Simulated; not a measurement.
**CO2: field gradients as cell or settings change**

Aim: follow the field gradients at the nuclei of CO2 through further changes. The cell is a COD entry. Its positions were relaxed in an earlier run. Planned: a check of algorithm; atom 10 (O) moved by 0.15 Å; all 8 O of one site replaced by S, ions relaxed.

Program: an electronic-structure code. Level of theory: DFT, PBE, plane-wave PAW, default files, scalar-relativistic, as far as a step names no other. These are calculated values, not measurements.

**1. The system as given**

Symmetry: Pa-3, No. 205, cubic system. Conventional cell: a = 5.620 Å, b = 5.620 Å, c = 5.620 Å, α = 90.00°, β = 90.00°, γ = 90.00°. Around C (site symmetry -3) lie 2 O at 1.17 Å. O (site symmetry 3) is surrounded by 1 C at 1.17 Å.

As a file:

```cif
data_structure
_symmetry_space_group_name_H-M 'Pa-3'
_symmetry_Int_Tables_number 205
_cell_length_a 5.6200
_cell_length_b 5.6200
_cell_length_c 5.6200
_cell_angle_alpha 90.000
_cell_angle_beta 90.000
_cell_angle_gamma 90.000
_cell_volume 177.50
loop_
_atom_site_label
_atom_site_type_symbol
_atom_site_symmetry_multiplicity
_atom_site_Wyckoff_symbol
_atom_site_fract_x
_atom_site_fract_y
_atom_site_fract_z
_atom_site_occupancy
C1 C 4 a 0.00000 0.00000 0.00000 1
O1 O 8 c 0.12002 0.12002 0.12002 1
```

The earlier run gave: gap on the mesh 6.79 eV, largest force 0.019 eV/Å, pressure 1.4 GPa.

Site by site (atoms counted from 1):

```tsv
site	atoms	first shell	V_zz (10²¹ V/m²)	η	C_Q (MHz)
C	1, 2, 3, 4	2 O at 1.17 Å, angle 180°	-2.93	0.00	–
O	5, 6, 7, 8, …	1 C at 1.17 Å	7.17	0.00	-4.44 (¹⁷O)
```

C_Q = eQV_zz/h, which is 24.18 MHz for Q = 1 b and V_zz = 10²¹ V/m²; η = (V_xx − V_yy)/V_zz. Q values from Pyykkö, Mol. Phys. 116, 1328 (2018). A dash under C_Q marks elements without a common quadrupolar isotope.

**2. Settings changed: scf.algorithm = direct_min**

Input file input.yaml:

```yaml
crystal:
  lattice:
    - [5.62, 0.0, 0.0]
    - [0.0, 5.62, 0.0]
    - [0.0, 0.0, 5.62]
  atoms:
    - { symbol: C, position: [0.0, 0.0, 0.0] }
    - { symbol: C, position: [0.5, 0.0, 0.5] }
    - { symbol: C, position: [0.5, 0.5, 0.0] }
    - { symbol: C, position: [0.0, 0.5, 0.5] }
    - { symbol: O, position: [0.1200165074, 0.1200165074, 0.1200165074] }
    - { symbol: O, position: [0.3799834926, 0.8799834926, 0.6200165074] }
    - { symbol: O, position: [0.6200165074, 0.3799834926, 0.8799834926] }
    - { symbol: O, position: [0.8799834926, 0.6200165074, 0.3799834926] }
    - { symbol: O, position: [0.8799834926, 0.8799834926, 0.8799834926] }
    - { symbol: O, position: [0.6200165074, 0.1200165074, 0.3799834926] }
    - { symbol: O, position: [0.3799834926, 0.6200165074, 0.1200165074] }
    - { symbol: O, position: [0.1200165074, 0.3799834926, 0.6200165074] }
kpoints:
  mp_grid: { grid: [4, 4, 4] }
scf:
  occupations: { method: fermi_dirac, width: 0.02 }
  algorithm: direct_min
hamiltonian:
  xc: pbe
  pseudopotentials: { kind: paw }
output:
  forces: true
  stress: true
  populations: true
  efg: { quadrupole_moments_barn: { O: -0.02558 }, contact_densities: true }
```

Launch:

```bash
> dft run input.yaml --threads 1 --pin off --max-ram 2560MiB --backend cpu --events-out ev --progress --plain --runs-dir out
```

Log:

```text
Warning: RAYON_NUM_THREADS=1 ignored (pool sized by the plan → 1); use --threads N
Engine: dft, aarch64-unknown-linux-gnu
Pseudopotentials: kind: paw
Pseudopotential: C, paw, valence charge 4, recommended cutoff 420 eV (normal), C.paw
Pseudopotential: O, paw, valence charge 6, recommended cutoff 420 eV (normal), O.paw
Functional definition: PBE
  parameter kappa = 0.804
  parameter beta = 0.06672455060314922
  exchange = pbe_x(kappa = kappa, mu = beta*pi^2/3)
  correlation = pbe_c(beta = beta)
Crystal: 12 atoms, lattice volume = 177.504 Å³
Basis set: ecut = 420 eV, 3431 PW (Γ), exchange–correlation on 80×80×80 points (8 copies of the dense FFT grid, shifted against one another)
Bands: 44, of which v1, the nominal top of the filled ones, is band 32 counted from 1 (31 counted from 0)
Symmetry: 24 space group operations
Space group: Pa-3 (ITA 205), of the structure as read, at distance tolerance 5.6e-5 Å
k-points: 11 of 64
Non-local potential: C, projectors of the file, l = 0: 2, l = 1: 2, l = 2: 1
Non-local potential: O, projectors of the file, l = 0: 2, l = 1: 2, l = 2: 1
PAW form: soft (Blöchl's): semilocal exchange-correlation on the pseudo side does not see the compensation charge
PAW one-centre angular grid: C, 110 points (default); XC on 64 Gauss nodes
PAW one-centre angular grid: O, 110 points (default); XC on 64 Gauss nodes
Initial density: superposition of atomic densities (neutral atoms: chi_scale 0, normalization atom), corrected by the library's trained network
Initial wavefunctions: pseudopotential atomic-orbital guess
Functional: x = pbe(κ = 0.804, μ = 0.2195149727645171), c = pbe(β = 0.06672455060314922)
SCF iter   1: F=—  HF=-5539.586993 eV  |F-HF|=—  |Δ(HF+E_count)|=         —  Δρ=5.71e-3  dr2=3.43e-2  ethr=1.77e-3  ⟨swp⟩=7.0  Hψ=2187  notcnv=0
preconditioner: auto → Resta (q_TF=auto, 2.302 Å⁻¹)  ε∞=3.0  [insulator: Δε(μ)=6.751 eV  Ē_g=15.950 eV  σ=0.020 eV  W_gap=1.00  n_scr=32 (ndim 8)  ℏωp=22.3 eV  f_vac=0.175  D(μ)=0.00/eV (n_scr^D=0)  ε∞_Penn≈3.0]
SCF iter   2: F=—  HF=-5539.593844 eV  |F-HF|=—  |Δ(HF+E_count)|=   6.85e-3  Δρ=2.81e-3  dr2=8.14e-3  ethr=5.35e-5  ⟨swp⟩=4.1  Hψ=1485  notcnv=0  defer=2
iter 3 solved again at ethr=4.55e-7 eV; its pass at ethr=1.27e-5 eV (dr2=2.91e-4 eV) is discarded
SCF iter   3: F=—  HF=-5539.591363 eV  |F-HF|=—  |Δ(HF+E_count)|=   2.48e-3  Δρ=4.54e-4  dr2=3.10e-4  ethr=4.55e-7  ⟨swp⟩=3.0  Hψ=2033  notcnv=0
SCF iter   4: F=—  HF=-5539.591229 eV  |F-HF|=—  |Δ(HF+E_count)|=   1.34e-4  Δρ=3.02e-5  dr2=6.20e-7  ethr=4.55e-7  ⟨swp⟩=2.0  Hψ=836  notcnv=0
SCF iter   5: F=—  HF=-5539.591229 eV  |F-HF|=—  |Δ(HF+E_count)|=   4.34e-7  Δρ=1.20e-5  dr2=1.25e-7  ethr=9.69e-10  ⟨swp⟩=4.0  Hψ=1335  notcnv=0
SCF iter   6: F=-5539.591229 eV  HF=-5539.591229 eV  |F-HF|=1.11e-8  |Δ(HF+E_count)|=   4.45e-8  Δρ=3.20e-6  dr2=1.38e-8  ethr=1.95e-10  ⟨swp⟩=3.0  Hψ=1107  notcnv=0
SCF 1 converged in 6 iterations: F = -5539.591229 eV  dr2 = 1.38e-8
  Residual-converged pass: ⟨swp⟩=3.0  Hψ=886  notcnv=0  max |occ|·‖R‖ = 6.6e-6 eV (tolerance 6.7e-6 eV)  dr2=1.42e-8  dr2_onsite=7.39e-10  max |Δocc| = 0.0e0
SCF converged after 6 iterations
Stability not checked: this state was not tested for a lower state beside it, because a direct minimisation reached the state, and no test of it is asked (direct_minimisation; see scf.lower_state_search)
Free energy (F): -5539.591229 eV
Harris-Foulkes:  -5539.591229 eV  (|F-HF|=1.11e-8)
Internal energy: -5539.591229 eV  (E = F + TS)
E sigma→0 (E₀):  -5539.591229 eV
Fermi energy:    1.268293 eV
--- Per-component energies (eV) ---
  E_band       = -595.850491
  E_kinetic    = 1741.461226
  E_local      = -4802.196449  (includes V_loc(G=0)·N_el)
  E_nonlocal   = 500.024744
  E_hartree    = 1624.092987
  E_xc         = -766.007534
  E_vxc        = -968.098775  (∫ρ·V_xc dr)
  E_paw        = -1663.577818  (= ΣΔE_a)
  E_vpaw       = -315.255609  (= ΣTr[D̂ρ^β])
  E_aug_tail   = 0.019655  (compensation charges beyond the density's cutoff)
  E_ewald      = -2173.408040
  E_smearing   = -0.000000  (= −TS)
  E_closure    = -0.000000  (closes the sum)
  Σ components = -5539.591229   (vs F -5539.591229, Δ=0.00e0)
--- Forces (eV/Å), atoms counted from 1 ---
  atom   1  C      0.00000000    -0.00000000     0.00000000
  atom   2  C      0.00000000    -0.00000000     0.00000000
  atom   3  C      0.00000000    -0.00000000     0.00000000
  atom   4  C      0.00000000    -0.00000000     0.00000000
  atom   5  O      0.01103243     0.01103243     0.01103243
  atom   6  O     -0.01103243    -0.01103243     0.01103243
  atom   7  O      0.01103243    -0.01103243    -0.01103243
  atom   8  O     -0.01103243     0.01103243    -0.01103243
  atom   9  O     -0.01103243    -0.01103243    -0.01103243
  atom  10  O      0.01103243     0.01103243    -0.01103243
  atom  11  O     -0.01103243     0.01103243     0.01103243
  atom  12  O      0.01103243    -0.01103243     0.01103243
  max |Σ_I F_I| component: 6.94e-18 eV/Å
--- Stress (GPa, compression-positive) ---
        1.388169       0.000000       0.000000
        0.000000       1.388169       0.000000
        0.000000       0.000000       1.388169
  P = ⅓ Tr σ = 1.3882 GPa (13.882 kbar)
--- PAW observables at the nuclei: V_zz in 10²¹ V/m², potentials from the cell's mean, atoms counted from 1 ---
  atom   1  C  V_zz =    -2.925137   η = 0.0000   by run symmetry: allowed
            electrostatic potential = -404.528402 V   contact ρ = 869.148102 e/Å³
  atom   2  C  V_zz =    -2.925137   η = 0.0000   by run symmetry: allowed
            electrostatic potential = -404.528402 V   contact ρ = 869.148102 e/Å³
  atom   3  C  V_zz =    -2.925137   η = 0.0000   by run symmetry: allowed
            electrostatic potential = -404.528402 V   contact ρ = 869.148102 e/Å³
  atom   4  C  V_zz =    -2.925137   η = 0.0000   by run symmetry: allowed
            electrostatic potential = -404.528402 V   contact ρ = 869.148102 e/Å³
  atom   5  O  V_zz =    +7.173728   η = 0.0000   by run symmetry: allowed   C_q = -4.4371 MHz
            electrostatic potential = -613.744215 V   contact ρ = 2159.340049 e/Å³
  atom   6  O  V_zz =    +7.173728   η = 0.0000   by run symmetry: allowed   C_q = -4.4371 MHz
            electrostatic potential = -613.744215 V   contact ρ = 2159.340049 e/Å³
  atom   7  O  V_zz =    +7.173728   η = 0.0000   by run symmetry: allowed   C_q = -4.4371 MHz
            electrostatic potential = -613.744215 V   contact ρ = 2159.340049 e/Å³
  atom   8  O  V_zz =    +7.173728   η = 0.0000   by run symmetry: allowed   C_q = -4.4371 MHz
            electrostatic potential = -613.744215 V   contact ρ = 2159.340049 e/Å³
  atom   9  O  V_zz =    +7.173728   η = 0.0000   by run symmetry: allowed   C_q = -4.4371 MHz
            electrostatic potential = -613.744215 V   contact ρ = 2159.340049 e/Å³
  atom  10  O  V_zz =    +7.173728   η = 0.0000   by run symmetry: allowed   C_q = -4.4371 MHz
            electrostatic potential = -613.744215 V   contact ρ = 2159.340049 e/Å³
  atom  11  O  V_zz =    +7.173728   η = 0.0000   by run symmetry: allowed   C_q = -4.4371 MHz
            electrostatic potential = -613.744215 V   contact ρ = 2159.340049 e/Å³
  atom  12  O  V_zz =    +7.173728   η = 0.0000   by run symmetry: allowed   C_q = -4.4371 MHz
            electrostatic potential = -613.744215 V   contact ρ = 2159.340049 e/Å³
--- Band table (eV; the first three rows and the last of 11) ---
  k-point 0: bands = ["-22.6352", "-22.4262", "-22.4262", "-22.4262", "-21.5155", "-21.5155", "-21.5155", "-21.4615", "-7.3997", "-7.3997", "-7.3997", "-7.2176", "-6.8053", "-6.8053", "-6.8053", "-6.0737", "-6.0737", "-6.0114", "-5.9225", "-5.9225", "-5.9225", "-5.4760", "-5.4760", "-5.4760", "-2.8776", "-2.8776", "-2.8776", "-2.3352", "-2.3352", "-2.3352", "-2.1433", "-2.1433", "4.6483", "5.8805", "5.8805", "5.8805", "6.1389", "6.1389", "6.7128", "6.7128", "6.7128", "8.7292", "8.7292", "8.7292"]
  k-point 1: bands = ["-22.6065", "-22.4589", "-22.4260", "-22.4260", "-21.5140", "-21.5137", "-21.5078", "-21.4696", "-7.4519", "-7.4468", "-7.4354", "-7.3306", "-6.6616", "-6.6510", "-6.6131", "-6.1395", "-6.0658", "-6.0042", "-5.9683", "-5.9600", "-5.8674", "-5.6287", "-5.5582", "-5.5359", "-2.7782", "-2.7733", "-2.7645", "-2.3708", "-2.3684", "-2.2951", "-2.2423", "-2.1614", "5.0485", "5.8242", "5.9639", "5.9945", "5.9960", "6.1779", "6.5737", "6.6187", "6.6370", "7.7318", "9.0018", "9.0120"]
  k-point 2: bands = ["-22.5346", "-22.5346", "-22.4258", "-22.4258", "-21.5122", "-21.5122", "-21.4887", "-21.4887", "-7.4758", "-7.4758", "-7.4508", "-7.4508", "-6.4366", "-6.4366", "-6.3801", "-6.3801", "-6.0425", "-6.0425", "-6.0065", "-6.0065", "-5.7530", "-5.7530", "-5.6743", "-5.6743", "-2.6408", "-2.6408", "-2.4963", "-2.4963", "-2.4365", "-2.4365", "-2.2168", "-2.2168", "5.8201", "5.8201", "6.0238", "6.0238", "6.2684", "6.2684", "6.3281", "6.3281", "6.5132", "6.5132", "9.3607", "9.3607"]
  k-point 10: bands = ["-22.4779", "-22.4779", "-22.4779", "-22.4779", "-21.5035", "-21.5035", "-21.5035", "-21.5035", "-7.3510", "-7.3510", "-7.3510", "-7.3510", "-6.8470", "-6.8470", "-6.8470", "-6.8470", "-5.7085", "-5.7085", "-5.7085", "-5.7085", "-5.6631", "-5.6631", "-5.6631", "-5.6631", "-2.4651", "-2.4651", "-2.4651", "-2.4651", "-2.4535", "-2.4535", "-2.4535", "-2.4535", "5.8169", "5.8169", "5.8169", "5.8169", "6.7092", "6.7092", "6.7092", "6.7092", "7.5449", "7.5449", "7.5449", "7.5449"]
--- Löwdin populations: 12 sites ---
  site symbol       q [e]
     0      C      3.2224
     1      C      3.2224
     2      C      3.2224
     3      C      3.2224
     4      O      6.2745
     5      O      6.2745
     6      O      6.2745
     7      O      6.2745
     8      O      6.2745
     9      O      6.2745
    10      O      6.2745
    11      O      6.2745
  spilling = 0.014291 (of n_electrons = 64.000000)
```

It took 16 s on 1 thread of Arm Neoverse V2, shared host; peak memory 0.48 GiB.

The run ends with gap on the mesh 6.79 eV, largest force 0.019 eV/Å, pressure 1.4 GPa.

Against step 1 (V_zz in 10²¹ V/m²):

```tsv
site	atoms	V_zz, PBE relaxed	V_zz, algorithm direct_min	η, PBE relaxed	η, algorithm direct_min
C	1, 2, 3, …	-2.93	-2.93	0.00	0.00
O	5, 6, 7, …	7.17	7.17	0.00	0.00
```

The sizes of the gradients above 0.15 moved by less than 0.1 % at any site. The free energy stayed within 0.1 meV/atom.

(Part 1 of 3 ends here.)
